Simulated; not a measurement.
TiO2:

```
CELL_PARAMETERS angstrom
2.96826 0.00000 0.00000
0.00021 4.70761 0.00000
1.48357 0.24235 7.08346
ATOMIC_POSITIONS crystal
Ti 0.00337 0.00039 0.00070
Ti 0.34464 0.48026 0.31696
Ti 0.66171 0.52047 0.68450
O 0.44004 0.18544 0.12854
O 0.77793 0.29773 0.45188
O 0.10124 0.30895 0.80624
O 0.90650 0.69184 0.19517
O 0.22941 0.70301 0.54951
O 0.56803 0.81530 0.87283
```

The cell comes from a database or a generator and needn't be the stable form of this composition.

Base run:

```yaml
Program: an electronic-structure code
Functional: PBE
Potentials_or_basis: built-in PAW
Cutoff: "420 eV (not typed: the program's choice for these potentials)"
k_mesh: 9 × 6 × 4
Occupations: fermi-dirac, width 0.05 eV
Spin: no spin polarisation
```

Its results: band gap on the k mesh 2.27 eV, indirect (least direct gap 2.32 eV); pressure 3.7 GPa; largest force 0.119 eV/Å.

The run is repeated on the same cell with these changes: functional from PBE to LDA. What comes out?

Band gap on the k mesh 2.19 eV, indirect (least direct gap 2.24 eV); pressure -8.7 GPa; largest force 0.507 eV/Å.

LDA binds more tightly than PBE, so the same cell stands under less pressure.

Caveats: the PAW data sets come from PBE, with cores solved anew for the run's functional, which leaves a small shift of forces and pressure (some runs).

Wall-clock times with 9 atoms in the input: PBE band structure, 27 s; LDA band structure, 33 s. They ran on 4 threads of Intel Xeon at 2.7 GHz. Launch command: `dft run input.yaml --threads 4 --pin off --max-ram 11264MiB --backend cpu --events-out ev --progress --plain --runs-dir out`. This isn't a like-for-like benchmark. The hosts were shared, and the program was a development build.
